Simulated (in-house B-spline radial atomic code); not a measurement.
**Ti⁺: a fraction of an electron removed from 4s**

Aim: the energy of Ti⁺ as a fraction of an electron is removed from 4s, to see how far it bends away from a straight line.

The numbers are computed with in-house B-spline radial atomic code version 1 (scalar-relativistic (spin-free one-electron X2C) HSE06, spin-polarised, spherical fractional occupations, Fermi nucleus, basis-set limit), except any that are marked as measured or tabulated.

**What was measured.**

From NIST Atomic Spectra Database: ionisation energy of Ti⁺ 13.5755 ± 0.0025 eV.

The runs below are set against these values where they give the same quantity.

## Step 1: What is computed

* element: titanium (Z = 22)
* charge: +1
* electrons: 21
* configuration: [Ar] 3d2 4s1
* Hamiltonian: scalar-relativistic (X2C)
* nucleus: Fermi, rms radius 3.592 fm

The outer shells:

[Ar] 3d2 4s1
```
[Ar] core
3d [↑ ][↑ ][  ][  ][  ]
4s [↑ ]
```

Where spins are not typed, each open shell is filled with up spins first.

## Step 2: The start, at fraction 0

Settings, as recorded:

```ini
Z = 22
electrons = 21.0
configuration = [Ar] 3d2 4s1
hamiltonian = x2c
method = hse06
spin_polarised = True
nucleus = fermi
rms_radius = 3.5921
mass_number = 48
atomic_mass = 47.947940677
speed_of_light = 137.035999084
```

From the run's result record (rounded, not every field):

```text
{
  "status": "converged",
  "scf [iteration, energy, orbital gradient]": [
    [1, -848.067716631, 0.316],
    [2, -850.90432114, 0.268],
    [3, -853.07530128, 0.0526],
    [4, -853.223400849, 0.0132],
    [5, -853.226404363, 0.00779],
    [6, -853.228580894, 0.000818],
    [7, -853.228592764, 0.000236],
    [8, -853.228594229, 2e-05],
    [9, -853.228594233, 1.34e-06],
    [10, -853.228594233, 1.6e-07]
  ],
  "energy [hartree]": {"total": -853.228594233, "kinetic": 861.41444963, "nuclear": -2023.93019215, "coulomb": 351.180727134, "exact_exchange": -9.90566266822, "xc": -31.9879161829},
  "orbitals [hartree, bohr; first row names the columns]": [
    ["name", "occ", "eps", "<r>", "<r^2>", "<1/r>", "r_max"],
    ["1s up", 1.0, -180.48496, 0.069304, 0.006473, 22.024, 0.045255],
    ["1s down", 1.0, -180.48368, 0.069305, 0.0064731, 22.024, 0.045255],
    ["2s up", 1.0, -20.494734, 0.32417, 0.12433, 4.586, 0.26852],
    ["2s down", 1.0, -20.471362, 0.32395, 0.12414, 4.5889, 0.26845],
    ["2p up", 3.0, -16.977376, 0.28968, 0.1035, 4.4524, 0.21962],
    ["2p down", 3.0, -16.958011, 0.28937, 0.10324, 4.4559, 0.21952],
    ["3s up", 1.0, -2.766378, 1.0057, 1.166, 1.3985, 0.86901],
    ["3s down", 1.0, -2.6838346, 1.0053, 1.165, 1.3984, 0.86877],
    ["3p up", 3.0, -1.8355263, 1.0859, 1.3882, 1.2602, 0.90291],
    ["3p down", 3.0, -1.7479506, 1.0833, 1.3806, 1.2621, 0.90165],
    ["3d up", 2.0, -0.43714657, 1.5463, 3.1282, 0.87621, 0.99631],
    ["4s up", 1.0, -0.41731245, 3.1355, 11.155, 0.41364, 2.7202]
  ],
  "sum_r [bohr^k]": {"-1": 92.47756, "1": 17.27087, "2": 28.93007}
}
```

Run time: 0.59 s. Hardware: 1 thread, shared host.

## Step 3: 0.05 electron removed from 4s

The settings differ from step 2 so:

```diff
@@ -1,4 +1,4 @@
 Z = 22
-electrons = 21.0
-configuration = [Ar] 3d2 4s1
+electrons = 20.95
+configuration = [Ar] 3d2 4s0.95
 hamiltonian = x2c
```

Result record:

```text
{
  "status": "converged",
  "iterations": 10,
  "energy [hartree]": {"total": -853.207479754, "kinetic": 861.392964974, "nuclear": -2023.58247732, "coulomb": 350.865091913, "exact_exchange": -9.9034394563, "xc": -31.9796198662},
  "orbitals [hartree, bohr; first row names the columns]": [
    ["name", "occ", "eps", "<r>"],
    ["1s up", 1.0, -180.50035, 0.069304],
    ["1s down", 1.0, -180.49915, 0.069305],
    ["2s up", 1.0, -20.509749, 0.32417],
    ["2s down", 1.0, -20.486417, 0.32395],
    ["2p up", 3.0, -16.992466, 0.28968],
    ["2p down", 3.0, -16.973108, 0.28936],
    ["3s up", 1.0, -2.7813881, 1.0058],
    ["3s down", 1.0, -2.6989139, 1.0054],
    ["3p up", 3.0, -1.850644, 1.0858],
    ["3p down", 3.0, -1.7630398, 1.0833],
    ["3d up", 2.0, -0.45174399, 1.5411],
    ["4s up", 0.95, -0.4272372, 3.1265]
  ],
  "sum_r [bohr^k]": {"-1": 92.46175, "1": 17.09467, "2": 28.25486},
  "energy_minus_base [hartree]": 0.0211144792
}
```

Wall time 0.57 s (1 thread, shared host).

energy_minus_base is the energy less that of the reference run.

## Step 4: 0.19 electron removed from 4s

The settings differ from step 3 so:

```diff
@@ -1,4 +1,4 @@
 Z = 22
-electrons = 20.95
-configuration = [Ar] 3d2 4s0.95
+electrons = 20.81
+configuration = [Ar] 3d2 4s0.81
 hamiltonian = x2c
```

Result record:

```text
{
  "status": "converged",
  "iterations": 10,
  "energy [hartree]": {"total": -853.14570839, "kinetic": 861.33044443, "nuclear": -2022.59713262, "coulomb": 349.975120472, "exact_exchange": -9.89767849435, "xc": -31.9564621745},
  "orbitals [hartree, bohr; first row names the columns]": [
    ["name", "occ", "eps", "<r>"],
    ["1s up", 1.0, -180.54393, 0.069304],
    ["1s down", 1.0, -180.543, 0.069305],
    ["2s up", 1.0, -20.552271, 0.32417],
    ["2s down", 1.0, -20.529059, 0.32395],
    ["2p up", 3.0, -17.035199, 0.28968],
    ["2p down", 3.0, -17.015866, 0.28936],
    ["3s up", 1.0, -2.823861, 1.0059],
    ["3s down", 1.0, -2.7416045, 1.0054],
    ["3p up", 3.0, -1.8934165, 1.0854],
    ["3p down", 3.0, -1.8057533, 1.0832],
    ["3d up", 2.0, -0.49300693, 1.5268],
    ["4s up", 0.81, -0.45503624, 3.1015]
  ],
  "sum_r [bohr^k]": {"-1": 92.41693, "1": 16.60685, "2": 26.40814},
  "energy_minus_base [hartree]": 0.0828858424
}
```

Wall time 0.54 s (1 thread, shared host).

## Step 5: 0.29 electron removed from 4s

The settings differ from step 4 so:

```diff
@@ -1,4 +1,4 @@
 Z = 22
-electrons = 20.81
-configuration = [Ar] 3d2 4s0.81
+electrons = 20.71
+configuration = [Ar] 3d2 4s0.71
 hamiltonian = x2c
```

Result record:

```text
{
  "status": "converged",
  "iterations": 10,
  "energy [hartree]": {"total": -853.099199315, "kinetic": 861.283647098, "nuclear": -2021.88326349, "coulomb": 349.334459659, "exact_exchange": -9.89400167476, "xc": -31.9400409089},
  "orbitals [hartree, bohr; first row names the columns]": [
    ["name", "occ", "eps", "<r>"],
    ["1s up", 1.0, -180.57548, 0.069304],
    ["1s down", 1.0, -180.57475, 0.069304],
    ["2s up", 1.0, -20.583043, 0.32417],
    ["2s down", 1.0, -20.559923, 0.32394],
    ["2p up", 3.0, -17.066127, 0.28968],
    ["2p down", 3.0, -17.046815, 0.28936],
    ["3s up", 1.0, -2.8545777, 1.0059],
    ["3s down", 1.0, -2.7724924, 1.0054],
    ["3p up", 3.0, -1.9243487, 1.0852],
    ["3p down", 3.0, -1.8366541, 1.0832],
    ["3d up", 2.0, -0.52280612, 1.5167],
    ["4s up", 0.71, -0.474807, 3.0841]
  ],
  "sum_r [bohr^k]": {"-1": 92.38446, "1": 16.26319, "2": 25.12705},
  "energy_minus_base [hartree]": 0.129394918
}
```

It took 0.53 s on 1 thread, shared host.

## Step 6: 0.41 electron removed from 4s

The settings differ from step 5 so:

```diff
@@ -1,4 +1,4 @@
 Z = 22
-electrons = 20.71
-configuration = [Ar] 3d2 4s0.71
+electrons = 20.59
+configuration = [Ar] 3d2 4s0.59
 hamiltonian = x2c
```

Result record:

```text
{
  "status": "converged",
  "iterations": 10,
  "energy [hartree]": {"total": -853.040807554, "kinetic": 861.225097074, "nuclear": -2021.01634745, "coulomb": 348.561127945, "exact_exchange": -9.89009967717, "xc": -31.9205854482},
  "orbitals [hartree, bohr; first row names the columns]": [
    ["name", "occ", "eps", "<r>"],
    ["1s up", 1.0, -180.61377, 0.069304],
    ["1s down", 1.0, -180.61329, 0.069304],
    ["2s up", 1.0, -20.620361, 0.32417],
    ["2s down", 1.0, -20.597358, 0.32394],
    ["2p up", 3.0, -17.103641, 0.28967],
    ["2p down", 3.0, -17.084356, 0.28935],
    ["3s up", 1.0, -2.8918217, 1.006],
    ["3s down", 1.0, -2.8099487, 1.0054],
    ["3p up", 3.0, -1.961858, 1.0848],
    ["3p down", 3.0, -1.8741246, 1.0831],
    ["3d up", 2.0, -0.55888292, 1.5045],
    ["4s up", 0.59, -0.49828068, 3.0641]
  ],
  "sum_r [bohr^k]": {"-1": 92.34502, "1": 15.85577, "2": 23.62923},
  "energy_minus_base [hartree]": 0.187786679
}
```

Wall time 0.52 s (1 thread, shared host).

## Step 7: 0.5 electron removed from 4s

The settings differ from step 6 so:

```diff
@@ -1,4 +1,4 @@
 Z = 22
-electrons = 20.59
-configuration = [Ar] 3d2 4s0.59
+electrons = 20.5
+configuration = [Ar] 3d2 4s0.5
 hamiltonian = x2c
```

Result record:

```text
{
  "status": "converged",
  "iterations": 10,
  "energy [hartree]": {"total": -852.995180418, "kinetic": 861.179492835, "nuclear": -2020.35933331, "coulomb": 347.978452834, "exact_exchange": -9.88755746005, "xc": -31.9062353196},
  "orbitals [hartree, bohr; first row names the columns]": [
    ["name", "occ", "eps", "<r>"],
    ["1s up", 1.0, -180.64277, 0.069304],
    ["1s down", 1.0, -180.64248, 0.069304],
    ["2s up", 1.0, -20.6486, 0.32417],
    ["2s down", 1.0, -20.625686, 0.32394],
    ["2p up", 3.0, -17.132032, 0.28967],
    ["2p down", 3.0, -17.112767, 0.28935],
    ["3s up", 1.0, -2.9200101, 1.0061],
    ["3s down", 1.0, -2.8382957, 1.0055],
    ["3p up", 3.0, -1.990251, 1.0845],
    ["3p down", 3.0, -1.902483, 1.083],
    ["3d up", 2.0, -0.58613244, 1.4953],
    ["4s up", 0.5, -0.51561435, 3.05]
  ],
  "sum_r [bohr^k]": {"-1": 92.31514, "1": 15.55362, "2": 22.53279},
  "energy_minus_base [hartree]": 0.233413815
}
```

Run time: 0.51 s. Hardware: 1 thread, shared host.

## Step 8: 0.53 electron removed from 4s

The settings differ from step 7 so:

```diff
@@ -1,4 +1,4 @@
 Z = 22
-electrons = 20.5
-configuration = [Ar] 3d2 4s0.5
+electrons = 20.47
+configuration = [Ar] 3d2 4s0.47
 hamiltonian = x2c
```

Result record:

```text
{
  "status": "converged",
  "iterations": 10,
  "energy [hartree]": {"total": -852.979626135, "kinetic": 861.163972668, "nuclear": -2020.13906401, "coulomb": 347.78375778, "exact_exchange": -9.88678561905, "xc": -31.9015069524},
  "orbitals [hartree, bohr; first row names the columns]": [
    ["name", "occ", "eps", "<r>"],
    ["1s up", 1.0, -180.65248, 0.069304],
    ["1s down", 1.0, -180.65226, 0.069304],
    ["2s up", 1.0, -20.658058, 0.32417],
    ["2s down", 1.0, -20.635175, 0.32394],
    ["2p up", 3.0, -17.141542, 0.28967],
    ["2p down", 3.0, -17.122284, 0.28935],
    ["3s up", 1.0, -2.9294537, 1.0061],
    ["3s down", 1.0, -2.8477919, 1.0055],
    ["3p up", 3.0, -1.9997636, 1.0844],
    ["3p down", 3.0, -1.9119832, 1.083],
    ["3d up", 2.0, -0.59524838, 1.4923],
    ["4s up", 0.47, -0.52133754, 3.0455]
  ],
  "sum_r [bohr^k]": {"-1": 92.30512, "1": 15.45352, "2": 22.17221},
  "energy_minus_base [hartree]": 0.248968098
}
```

It took 0.51 s on 1 thread, shared host.

## Step 9: 0.71 electron removed from 4s

The settings differ from step 8 so:

```diff
@@ -1,4 +1,4 @@
 Z = 22
-electrons = 20.47
-configuration = [Ar] 3d2 4s0.47
+electrons = 20.29
+configuration = [Ar] 3d2 4s0.29
 hamiltonian = x2c
```

Result record:

```text
{
  "status": "converged",
  "iterations": 10,
  "energy [hartree]": {"total": -852.882711959, "kinetic": 861.067553682, "nuclear": -2018.80305706, "coulomb": 346.609478017, "exact_exchange": -9.88295703079, "xc": -31.8737295711},
  "orbitals [hartree, bohr; first row names the columns]": [
    ["name", "occ", "eps", "<r>"],
    ["1s up", 1.0, -180.71137, 0.069304],
    ["1s down", 1.0, -180.71154, 0.069304],
    ["2s up", 1.0, -20.715354, 0.32417],
    ["2s down", 1.0, -20.692661, 0.32393],
    ["2p up", 3.0, -17.19916, 0.28967],
    ["2p down", 3.0, -17.179943, 0.28934],
    ["3s up", 1.0, -2.9866637, 1.0062],
    ["3s down", 1.0, -2.9053309, 1.0055],
    ["3p up", 3.0, -2.0573784, 1.0838],
    ["3p down", 3.0, -1.9695467, 1.0828],
    ["3d up", 2.0, -0.65031629, 1.4741],
    ["4s up", 0.29, -0.55546796, 3.0206]
  ],
  "sum_r [bohr^k]": {"-1": 92.24434, "1": 14.85941, "2": 20.05674},
  "energy_minus_base [hartree]": 0.345882273
}
```

It took 0.5 s on 1 thread, shared host.

## Step 10: 0.79 electron removed from 4s

The settings differ from step 9 so:

```diff
@@ -1,4 +1,4 @@
 Z = 22
-electrons = 20.29
-configuration = [Ar] 3d2 4s0.29
+electrons = 20.21
+configuration = [Ar] 3d2 4s0.21
 hamiltonian = x2c
```

Result record:

```text
{
  "status": "converged",
  "iterations": 10,
  "energy [hartree]": {"total": -852.837656762, "kinetic": 861.022893027, "nuclear": -2018.19993028, "coulomb": 346.08270644, "exact_exchange": -9.88168732693, "xc": -31.8616386251},
  "orbitals [hartree, bohr; first row names the columns]": [
    ["name", "occ", "eps", "<r>"],
    ["1s up", 1.0, -180.73793, 0.069304],
    ["1s down", 1.0, -180.7383, 0.069304],
    ["2s up", 1.0, -20.741209, 0.32417],
    ["2s down", 1.0, -20.718608, 0.32393],
    ["2p up", 3.0, -17.225163, 0.28967],
    ["2p down", 3.0, -17.205965, 0.28934],
    ["3s up", 1.0, -3.0124504, 1.0062],
    ["3s down", 1.0, -2.9312913, 1.0055],
    ["3p up", 3.0, -2.0833265, 1.0834],
    ["3p down", 3.0, -1.9955135, 1.0828],
    ["3d up", 2.0, -0.67506668, 1.4664],
    ["4s up", 0.21, -0.57091138, 3.0098]
  ],
  "sum_r [bohr^k]": {"-1": 92.21691, "1": 14.59893, "2": 19.14149},
  "energy_minus_base [hartree]": 0.390937471
}
```

Run time: 0.49 s. Hardware: 1 thread, shared host.

## Step 11: 0.93 electron removed from 4s

The settings differ from step 10 so:

```diff
@@ -1,4 +1,4 @@
 Z = 22
-electrons = 20.21
-configuration = [Ar] 3d2 4s0.21
+electrons = 20.07
+configuration = [Ar] 3d2 4s0.07
 hamiltonian = x2c
```

Result record:

```text
{
  "status": "converged",
  "iterations": 10,
  "energy [hartree]": {"total": -852.755785633, "kinetic": 860.941983067, "nuclear": -2017.12830738, "coulomb": 345.15128347, "exact_exchange": -9.88008529989, "xc": -31.8406594934},
  "orbitals [hartree, bohr; first row names the columns]": [
    ["name", "occ", "eps", "<r>"],
    ["1s up", 1.0, -180.78514, 0.069304],
    ["1s down", 1.0, -180.78583, 0.069304],
    ["2s up", 1.0, -20.787183, 0.32417],
    ["2s down", 1.0, -20.764757, 0.32393],
    ["2p up", 3.0, -17.271399, 0.28967],
    ["2p down", 3.0, -17.252243, 0.28933],
    ["3s up", 1.0, -3.0581908, 1.0062],
    ["3s down", 1.0, -2.9774124, 1.0055],
    ["3p up", 3.0, -2.1293075, 1.0827],
    ["3p down", 3.0, -2.0416304, 1.0826],
    ["3d up", 2.0, -0.7189542, 1.4539],
    ["4s up", 0.07, -0.59878864, 2.9868]
  ],
  "sum_r [bohr^k]": {"-1": 92.16816, "1": 14.14845, "2": 17.57568},
  "energy_minus_base [hartree]": 0.4728086
}
```

Wall time 0.49 s (1 thread, shared host).

## Step 12: 1 electron removed from 4s

The settings differ from step 11 so:

```diff
@@ -1,4 +1,4 @@
 Z = 22
-electrons = 20.07
-configuration = [Ar] 3d2 4s0.07
+electrons = 20.0
+configuration = [Ar] 3d2
 hamiltonian = x2c
```

Result record:

```text
{
  "status": "converged",
  "iterations": 10,
  "energy [hartree]": {"total": -852.713382958, "kinetic": 860.90017948, "nuclear": -2016.58586109, "coulomb": 344.682205541, "exact_exchange": -9.87960268093, "xc": -31.8303042077},
  "orbitals [hartree, bohr; first row names the columns]": [
    ["name", "occ", "eps", "<r>"],
    ["1s up", 1.0, -180.80903, 0.069304],
    ["1s down", 1.0, -180.80988, 0.069304],
    ["2s up", 1.0, -20.810453, 0.32418],
    ["2s down", 1.0, -20.78812, 0.32393],
    ["2p up", 3.0, -17.294802, 0.28967],
    ["2p down", 3.0, -17.275671, 0.28933],
    ["3s up", 1.0, -3.081299, 1.0062],
    ["3s down", 1.0, -3.0007416, 1.0055],
    ["3p up", 3.0, -2.1525251, 1.0823],
    ["3p down", 3.0, -2.0649536, 1.0826],
    ["3d up", 2.0, -0.74113965, 1.4478]
  ],
  "sum_r [bohr^k]": {"-1": 92.14348, "1": 13.92566, "2": 16.81048},
  "energy_minus_base [hartree]": 0.515211275
}
```

It took 0.4 s on 1 thread, shared host.

## Step 13: Results

| fraction | energy change (eV) | less the straight line (eV) | level 4s up (eV) | sum of <r²> (bohr²) |
| --- | --- | --- | --- | --- |
| 0 | 0.0000 | 0.0000 | -11.356 | 28.930 |
| 0.05 | 0.5746 | -0.1264 | -11.626 | 28.255 |
| 0.19 | 2.2554 | -0.4083 | -12.382 | 26.408 |
| 0.29 | 3.5210 | -0.5447 | -12.920 | 25.127 |
| 0.41 | 5.1099 | -0.6381 | -13.559 | 23.629 |
| 0.5 | 6.3515 | -0.6583 | -14.031 | 22.533 |
| 0.53 | 6.7748 | -0.6556 | -14.186 | 22.172 |
| 0.71 | 9.4119 | -0.5420 | -15.115 | 20.057 |
| 0.79 | 10.6380 | -0.4375 | -15.535 | 19.141 |
| 0.93 | 12.8658 | -0.1725 | -16.294 | 17.576 |
| 1 | 14.0196 | 0.0000 | empty | 16.810 |

**Reading.** From fraction 0 to 1 the energy changes by 14.020 eV. It sags under the straight line by up to 0.66 eV (at 0.5); exact theory is straight between whole electron numbers, so this convex bend is an error (delocalisation) that favours fractional charges. Slater's transition state, the slope from the orbital energy at fraction 0.5 (Janak's theorem), gives 14.031 eV for the whole step. The tabulated ionisation energy is 13.5755 ± 0.0025 eV (measured; NIST Atomic Spectra Database), so the whole step is off by +0.44 eV, and minus the highest level at fraction 0 (11.356 eV) by -2.22 eV. Open shells are averaged (over orientations, and over spins where the run is restricted), while tables refer to the lowest levels. Here exact exchange is taken at spherical fractional occupations, which leaves self-interaction in open p, d and f shells; that spoils the energies somewhat, at whole numbers too.
